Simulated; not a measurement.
# Rb3Sr: a listed cell, distorted in several ways

A set of self-consistent runs on Rb3Sr under swapped elements, distortions that keep the symmetry, to map its energy surface near the listed cell.

Computed with an electronic-structure code (DFT PBEsol, scalar-relativistic, plane waves, PAW, unless a step's input says otherwise).

1 further run of the same task is left out (it didn't finish).

## Step 1: The structure to begin with

It takes space group Fm-3m (No. 225, cubic). Conventional cell: a = 10.881 Å, b = 10.881 Å, c = 10.881 Å, α = 90.00°, β = 90.00°, γ = 90.00°.

Coordinates:

```cif
data_structure
_symmetry_space_group_name_H-M 'P 1'
_symmetry_Int_Tables_number 1
_cell_length_a 7.6937
_cell_length_b 7.6937
_cell_length_c 7.6937
_cell_angle_alpha 60.000
_cell_angle_beta 60.000
_cell_angle_gamma 60.000
_cell_volume 322.03
loop_
_atom_site_label
_atom_site_type_symbol
_atom_site_fract_x
_atom_site_fract_y
_atom_site_fract_z
_atom_site_occupancy
Rb1 Rb 0.25000 0.25000 0.25000 1
Rb2 Rb 0.75000 0.75000 0.75000 1
Rb3 Rb 0.50000 0.50000 0.50000 1
Sr1 Sr 0.00000 0.00000 0.00000 1
```

The structure comes from the Materials Project (structure only).

## Step 2: Substitution of an element, cell strained: Sr → Ba, first probe

Against the listed cell: Ba takes all sites of Sr, and lengths are scaled by 1.014 as a first guess of the size; strain xx, yy, zz, yz, xz, xy = -2.9, -2.9, -2.9, +0.0, +0.0, +0.0 %.

The input, input.yaml:

```yaml
crystal:
  lattice:
    - [0.0, 5.3583152675, 5.3583152675]
    - [5.3583152675, 0.0, 5.3583152675]
    - [5.3583152675, 5.3583152675, 0.0]
  atoms:
    - { symbol: Rb, position: [0.25, 0.25, 0.25] }
    - { symbol: Rb, position: [0.75, 0.75, 0.75] }
    - { symbol: Rb, position: [0.5, 0.5, 0.5] }
    - { symbol: Ba, position: [0.0, 0.0, 0.0] }
basis:
  ecutwfc: 420
kpoints:
  mp_grid: { grid: [4, 4, 4] }
hamiltonian:
  xc: pbesol
scf:
  occupations: { method: gaussian, width: 0.1 }
output:
  forces: true
  stress: true
  eigenvalues: true
```

On the command line:

```console
$ dft run input.yaml --threads 1 --pin off --max-ram 1331MiB --backend cpu --events-out ev --progress --plain --runs-dir out
```

What it wrote, cut to the lines that bear on the results:

```text
[...]
SCF converged after 7 iterations
Free energy (F): -15512.961055 eV
[...]
E sigma→0 (E₀):  -15512.942252 eV
Entropy (-TS):   -0.037605 eV (-9.401 meV/atom)
Fermi energy:    3.009046 eV
[...]
--- Forces (eV/Å), atoms counted from 1 ---
  atom   1  Rb    -0.00000000     0.00000000     0.00000000
  atom   2  Rb     0.00000000     0.00000000    -0.00000000
  atom   3  Rb    -0.00000000     0.00000000     0.00000000
  atom   4  Ba    -0.00000000    -0.00000000    -0.00000000
[...]
--- Stress (GPa, compression-positive) ---
        0.122975      -0.000000       0.000000
        0.000000       0.122975       0.000000
        0.000000       0.000000       0.122975
  P = ⅓ Tr σ = 0.1230 GPa (1.230 kbar)
--- Band table (eV; the first three rows and the last of 8) ---
  k-point 0: bands = ["-26.9741", "-25.4525", "-25.4147", "-25.4140", "-12.0760", "-12.0760", "-12.0760", "-9.5814", "-9.5814", "-9.5814", "-9.5393", "-9.5393", "-9.5393", "-9.4859", "-9.4859", "-9.4859", "0.6953", "3.4401", "3.4401", "3.5572", "3.5572", "3.5572", "4.3286"]
[...]
```

It took 5 s on 1 thread of an Arm CPU, shared host; peak memory 0.47 GiB.

## Step 3: Substitution of an element, cell strained: Sr → Ba

input.yaml, as its differences from that of step 2:

```diff
@@ -13,3 +13,3 @@
 kpoints:
-  mp_grid: { grid: [4, 4, 4] }
+  mp_grid: { grid: [8, 8, 8] }
 hamiltonian:
```

On the command line:

```console
$ dft run input.yaml --threads 1 --pin off --max-ram 1331MiB --backend cpu --events-out ev --progress --plain --runs-dir out
```

What it wrote, cut to the lines that bear on the results:

```text
Warning: RAYON_NUM_THREADS=1 ignored (pool sized by the plan → 1); use --threads N
[...]
Pseudopotentials: kind: paw
Pseudopotential: Rb, paw, valence charge 9, recommended cutoff 420 eV (normal), Rb.paw
Pseudopotential: Ba, paw, valence charge 10, recommended cutoff 420 eV (normal), Ba.paw
Functional definition: PBEsol
[...]
Crystal: 4 atoms, lattice volume = 307.691 Å³
Basis set: ecut = 420 eV, 5985 PW (Γ), exchange–correlation on 108×108×108 points (8 copies of the dense FFT grid, shifted against one another)
Bands: 23, of which v1, the nominal top of the filled ones, is band 19 counted from 1 (18 counted from 0)
Symmetry: 48 space group operations
Space group: Fm-3m (ITA 225), of the structure as read, at distance tolerance 6.8e-5 Å
k-points: 29 of 512
[...]
SCF iter   1: F=—  HF=-15512.981698 eV  |F-HF|=—  |Δ(HF+E_count)|=         —  Δρ=1.34e-3  dr2=5.19e-3  ethr=1.77e-3  ⟨swp⟩=8.9  Hψ=3647  notcnv=0
[...]
SCF iter   7: F=-15512.983143 eV  HF=-15512.983143 eV  |F-HF|=1.92e-8  |Δ(HF+E_count)|=   1.21e-7  Δρ=1.91e-6  dr2=3.93e-8  ethr=2.70e-10  ⟨swp⟩=8.1  Hψ=3401  notcnv=0
[...]
SCF converged after 7 iterations
Free energy (F): -15512.983143 eV
[...]
E sigma→0 (E₀):  -15512.970547 eV
Entropy (-TS):   -0.025192 eV (-6.298 meV/atom)
Fermi energy:    2.997751 eV
[...]
--- Forces (eV/Å), atoms counted from 1 ---
  atom   1  Rb     0.00000000     0.00000000     0.00000000
  atom   2  Rb     0.00000000     0.00000000    -0.00000000
  atom   3  Rb    -0.00000000     0.00000000     0.00000000
  atom   4  Ba    -0.00000000     0.00000000     0.00000000
[...]
--- Stress (GPa, compression-positive) ---
        0.075385      -0.000000       0.000000
        0.000000       0.075385      -0.000000
        0.000000       0.000000       0.075385
  P = ⅓ Tr σ = 0.0754 GPa (0.754 kbar)
--- Band table (eV; the first three rows and the last of 29) ---
[... band rows left out ...]
[...]
```

Run time: 15 s. Hardware: 1 thread of an Arm CPU, shared host; peak memory 0.55 GiB.

## Step 4: A change within the space group

The change: strain xx, yy, zz, yz, xz, xy = +1.2, +1.2, +1.2, +0.0, +0.0, +0.0 %.

The input, input.yaml:

```yaml
crystal:
  lattice:
    - [0.0, 5.502851312, 5.502851312]
    - [5.502851312, 0.0, 5.502851312]
    - [5.502851312, 5.502851312, 0.0]
  atoms:
    - { symbol: Rb, position: [0.25, 0.25, 0.25] }
    - { symbol: Rb, position: [0.75, 0.75, 0.75] }
    - { symbol: Rb, position: [0.5, 0.5, 0.5] }
    - { symbol: Sr, position: [0.0, 0.0, 0.0] }
basis:
  ecutwfc: 420
kpoints:
  mp_grid: { grid: [8, 8, 8] }
hamiltonian:
  xc: pbesol
scf:
  occupations: { method: gaussian, width: 0.1 }
output:
  forces: true
  stress: true
  eigenvalues: true
```

On the command line:

```console
$ dft run input.yaml --threads 1 --pin off --max-ram 1331MiB --backend cpu --events-out ev --progress --plain --runs-dir out
```

What it wrote, cut to the lines that bear on the results:

```text
Warning: RAYON_NUM_THREADS=1 ignored (pool sized by the plan → 1); use --threads N
[...]
[... 2 set-up lines as earlier in the session ...]
Pseudopotential: Sr, paw, valence charge 10, recommended cutoff 420 eV (normal), Sr.paw
[... 1 set-up line as earlier in the session ...]
[...]
Crystal: 4 atoms, lattice volume = 333.268 Å³
Basis set: ecut = 420 eV, 6423 PW (Γ), exchange–correlation on 108×108×108 points (8 copies of the dense FFT grid, shifted against one another)
Bands: 23, of which v1, the nominal top of the filled ones, is band 19 counted from 1 (18 counted from 0)
[... 1 set-up line as earlier in the session ...]
Space group: Fm-3m (ITA 225), of the structure as read, at distance tolerance 6.9e-5 Å
k-points: 29 of 512
[...]
SCF iter   1: F=—  HF=-13142.623199 eV  |F-HF|=—  |Δ(HF+E_count)|=         —  Δρ=8.48e-4  dr2=1.19e-3  ethr=1.77e-3  ⟨swp⟩=10.2  Hψ=3825  notcnv=0
[...]
SCF iter   6: F=-13142.625894 eV  HF=-13142.625894 eV  |F-HF|=8.60e-9  |Δ(HF+E_count)|=   2.11e-8  Δρ=2.36e-6  dr2=4.91e-8  ethr=2.70e-10  ⟨swp⟩=7.4  Hψ=3840  notcnv=0
[...]
SCF converged after 6 iterations
Free energy (F): -13142.625894 eV
[...]
E sigma→0 (E₀):  -13142.613710 eV
Entropy (-TS):   -0.024368 eV (-6.092 meV/atom)
Fermi energy:    2.277524 eV
[...]
--- Forces (eV/Å), atoms counted from 1 ---
  atom   1  Rb    -0.00000000     0.00000000     0.00000000
  atom   2  Rb    -0.00000000    -0.00000000    -0.00000000
  atom   3  Rb    -0.00000000    -0.00000000    -0.00000000
  atom   4  Sr    -0.00000000     0.00000000    -0.00000000
[...]
--- Stress (GPa, compression-positive) ---
       -0.356158       0.000000       0.000000
        0.000000      -0.356158       0.000000
       -0.000000      -0.000000      -0.356158
  P = ⅓ Tr σ = -0.3562 GPa (-3.562 kbar)
--- Band table (eV; the first three rows and the last of 29) ---
[... band rows left out ...]
[...]
```

It took 14 s on 1 thread of an Arm CPU, shared host; peak memory 0.54 GiB.

## Step 5: Variant: n_extra_bands 32, accuracy high, ecutwfc left out

input.yaml, as its differences from that of step 4:

```diff
@@ -10,4 +10,2 @@
     - { symbol: Sr, position: [0.0, 0.0, 0.0] }
-basis:
-  ecutwfc: 420
 kpoints:
@@ -18,5 +16,7 @@
   occupations: { method: gaussian, width: 0.1 }
+  n_extra_bands: 32
 output:
   forces: true
+  eigenvalues: true
   stress: true
-  eigenvalues: true
+accuracy: high
```

On the command line:

```console
$ dft run input.yaml --threads 1 --pin off --max-ram 1331MiB --backend cpu --events-out ev --progress --plain --runs-dir out
```

What it wrote, cut to the lines that bear on the results:

```text
Warning: RAYON_NUM_THREADS=1 ignored (pool sized by the plan → 1); use --threads N
scf.n_extra_bands = 32 over 19 filled bands (N_el = 37.0): the run solves 51 bands
[...]
[... 4 set-up lines as earlier in the session ...]
[...]
Crystal: 4 atoms, lattice volume = 333.268 Å³
Basis set: ecut = 420 eV, 6423 PW (Γ), exchange–correlation on 128×128×128 points (8 copies of the dense FFT grid, shifted against one another)
Bands: 51, of which v1, the nominal top of the filled ones, is band 19 counted from 1 (18 counted from 0)
[... 2 set-up lines as earlier in the session ...]
k-points: 29 of 512
[...]
SCF iter   1: F=—  HF=-13142.623691 eV  |F-HF|=—  |Δ(HF+E_count)|=         —  Δρ=8.44e-4  dr2=1.20e-3  ethr=1.77e-3  ⟨swp⟩=10.6  Hψ=9158  notcnv=0  defer=241
[...]
SCF iter   9: F=-13142.625894 eV  HF=-13142.625894 eV  |F-HF|=9.09e-12  |Δ(HF+E_count)|=  3.82e-11  Δρ=2.99e-8  dr2=7.63e-12  ethr=1.00e-12  ⟨swp⟩=4.8  Hψ=3146  notcnv=0
[...]
SCF converged after 9 iterations
Free energy (F): -13142.625894 eV
[...]
E sigma→0 (E₀):  -13142.613710 eV
Entropy (-TS):   -0.024369 eV (-6.092 meV/atom)
Fermi energy:    2.277524 eV
[...]
--- Forces (eV/Å), atoms counted from 1 ---
  atom   1  Rb     0.00000000     0.00000000    -0.00000000
  atom   2  Rb    -0.00000000     0.00000000     0.00000000
  atom   3  Rb    -0.00000000     0.00000000     0.00000000
  atom   4  Sr    -0.00000000     0.00000000     0.00000000
[...]
--- Stress (GPa, compression-positive) ---
       -0.356166      -0.000000       0.000000
       -0.000000      -0.356166      -0.000000
       -0.000000       0.000000      -0.356166
  P = ⅓ Tr σ = -0.3562 GPa (-3.562 kbar)
--- Band table (eV; the first three rows and the last of 29) ---
[...]
```

It took 28 s on 1 thread of an Arm CPU, shared host; peak memory 0.76 GiB.

| run | ending | energy change | pressure (GPa) | gap (eV) | force (eV/Å) | cycles | time |
| --- | --- | --- | --- | --- | --- | --- | --- |
| step 4 | converged | 0 | -0.4 | 0.00 | 0.00 | 6 | 14 s |
| variant | converged | 0.0 meV/atom | -0.4 | 0.00 | 0.00 | 9 | 28 s |

The changed input (band count and accuracy level) leaves the energy the same to the digits printed. Cost: 9 SCF cycles against 6, 28 s against 14 s.

## Step 6: A distortion that keeps the symmetry

What differs from the listed cell: strain xx, yy, zz, yz, xz, xy = +0.7, +0.7, +0.7, +0.0, +0.0, +0.0 %.

input.yaml, as its differences from that of step 4:

```diff
@@ -2,5 +2,5 @@
   lattice:
-    - [0.0, 5.502851312, 5.502851312]
-    - [5.502851312, 0.0, 5.502851312]
-    - [5.502851312, 5.502851312, 0.0]
+    - [0.0, 5.480165311, 5.480165311]
+    - [5.480165311, 0.0, 5.480165311]
+    - [5.480165311, 5.480165311, 0.0]
   atoms:
@@ -22 +22,2 @@
   eigenvalues: true
+  populations: true
```

On the command line:

```console
$ dft run input.yaml --threads 1 --pin off --max-ram 1331MiB --backend cpu --events-out ev --progress --plain --runs-dir out
```

What it wrote, cut to the lines that bear on the results:

```text
Warning: RAYON_NUM_THREADS=1 ignored (pool sized by the plan → 1); use --threads N
[...]
[... 4 set-up lines as earlier in the session ...]
[...]
Crystal: 4 atoms, lattice volume = 329.163 Å³
Basis set: ecut = 420 eV, 6375 PW (Γ), exchange–correlation on 108×108×108 points (8 copies of the dense FFT grid, shifted against one another)
Bands: 23, of which v1, the nominal top of the filled ones, is band 19 counted from 1 (18 counted from 0)
[... 2 set-up lines as earlier in the session ...]
k-points: 29 of 512
[...]
SCF iter   1: F=—  HF=-13142.631943 eV  |F-HF|=—  |Δ(HF+E_count)|=         —  Δρ=8.54e-4  dr2=1.24e-3  ethr=1.77e-3  ⟨swp⟩=10.1  Hψ=3798  notcnv=0
[...]
SCF converged after 6 iterations
Free energy (F): -13142.634556 eV
[...]
E sigma→0 (E₀):  -13142.622360 eV
Entropy (-TS):   -0.024391 eV (-6.098 meV/atom)
Fermi energy:    2.333169 eV
[...]
--- Forces (eV/Å), atoms counted from 1 ---
  atom   1  Rb    -0.00000000    -0.00000000     0.00000000
  atom   2  Rb    -0.00000000     0.00000000     0.00000000
  atom   3  Rb     0.00000000    -0.00000000     0.00000000
  atom   4  Sr    -0.00000000     0.00000000     0.00000000
[...]
--- Stress (GPa, compression-positive) ---
       -0.319567      -0.000000       0.000000
       -0.000000      -0.319567      -0.000000
        0.000000      -0.000000      -0.319567
  P = ⅓ Tr σ = -0.3196 GPa (-3.196 kbar)
--- Band table (eV; the first three rows and the last of 29) ---
[... band rows left out ...]
[...]
--- Löwdin populations: 4 sites ---
  site symbol       q [e]
     0     Rb      9.0797
     1     Rb      9.0797
     2     Rb      9.0076
     3     Sr      9.5425
  spilling = 0.007852 (of n_electrons = 37.000000)
```

Run time: 17 s. Hardware: 1 thread of an Arm CPU, shared host; peak memory 0.53 GiB.

Site by site:

| atom | Löwdin electrons |
| --- | --- |
| Rb1 | 9.08 |
| Rb2 | 9.08 |
| Rb3 | 9.01 |
| Sr4 | 9.54 |

The Löwdin counts miss 0.29 of the 37 electrons, which the atomic orbitals do not span, so they are no charges.

## Step 7: Changed: occupations.method fermi_dirac, occupations.width 0.025, preconditioner kerker

input.yaml, as its differences from that of step 6:

```diff
@@ -17,7 +17,7 @@
 scf:
-  occupations: { method: gaussian, width: 0.1 }
+  occupations: { method: fermi_dirac, width: 0.025 }
+  mixing: { preconditioner: kerker }
 output:
   forces: true
+  eigenvalues: true
   stress: true
-  eigenvalues: true
-  populations: true
```

On the command line:

```console
$ dft run input.yaml --threads 1 --pin off --max-ram 1331MiB --backend cpu --events-out ev --progress --plain --runs-dir out
```

What it wrote, cut to the lines that bear on the results:

```text
Warning: RAYON_NUM_THREADS=1 ignored (pool sized by the plan → 1); use --threads N
[...]
[... 4 set-up lines as earlier in the session ...]
[...]
Crystal: 4 atoms, lattice volume = 329.163 Å³
Basis set: ecut = 420 eV, 6375 PW (Γ), exchange–correlation on 108×108×108 points (8 copies of the dense FFT grid, shifted against one another)
Bands: 23, of which v1, the nominal top of the filled ones, is band 19 counted from 1 (18 counted from 0)
[... 2 set-up lines as earlier in the session ...]
k-points: 29 of 512
[...]
SCF iter   1: F=—  HF=-13142.624482 eV  |F-HF|=—  |Δ(HF+E_count)|=         —  Δρ=8.55e-4  dr2=1.26e-3  ethr=1.77e-3  ⟨swp⟩=11.3  Hψ=4094  notcnv=0
[...]
SCF iter   6: F=-13142.627048 eV  HF=-13142.627048 eV  |F-HF|=1.08e-9  |Δ(HF+E_count)|=   8.12e-8  Δρ=2.25e-6  dr2=3.86e-8  ethr=2.70e-10  ⟨swp⟩=6.4  Hψ=3679  notcnv=0
[...]
SCF converged after 6 iterations
Free energy (F): -13142.627048 eV
[...]
E sigma→0 (E₀):  -13142.621665 eV
Entropy (-TS):   -0.010765 eV (-2.691 meV/atom)
Fermi energy:    2.331186 eV
[...]
--- Forces (eV/Å), atoms counted from 1 ---
  atom   1  Rb     0.00000000     0.00000000     0.00000000
  atom   2  Rb     0.00000000     0.00000000     0.00000000
  atom   3  Rb    -0.00000000     0.00000000    -0.00000000
  atom   4  Sr    -0.00000000     0.00000000    -0.00000000
[...]
--- Stress (GPa, compression-positive) ---
       -0.319130      -0.000000       0.000000
       -0.000000      -0.319130      -0.000000
       -0.000000      -0.000000      -0.319130
  P = ⅓ Tr σ = -0.3191 GPa (-3.191 kbar)
--- Band table (eV; the first three rows and the last of 29) ---
[... band rows left out ...]
[...]
```

Run time: 13 s. Hardware: 1 thread of an Arm CPU, shared host; peak memory 0.54 GiB.

| run | ending | energy change | pressure (GPa) | gap (eV) | force (eV/Å) | cycles | time |
| --- | --- | --- | --- | --- | --- | --- | --- |
| step 6 | converged | 0 | -0.3 | 0.00 | 0.00 | 6 | 17 s |
| variant | converged | +0.2 meV/atom (σ→0) | -0.3 | 0.00 | 0.00 | 6 | 13 s |

Changing the smearing and mixing leaves the energy as it was (+0.2 meV/atom).

## Step 8: Results

```
step                                                case  energy (meV/atom)  pressure (GPa)  largest force (eV/Å)  gap on the mesh (eV)
   3  substitution of an element, cell strained: Sr → Ba                n/a             0.1                  0.00                  0.00
   4                     a change within the space group               +0.0            -0.4                  0.00                  0.00
   6                a distortion that keeps the symmetry               -2.2            -0.3                  0.00                  0.00
```

Energies are counted from step 4, with the smearing taken to zero. Other atoms or functionals have another zero of energy (n/a). A gap of 0.00 means none on the mesh at this level.

In words: The distorted cells of the listed formula and level show no gap on the mesh.
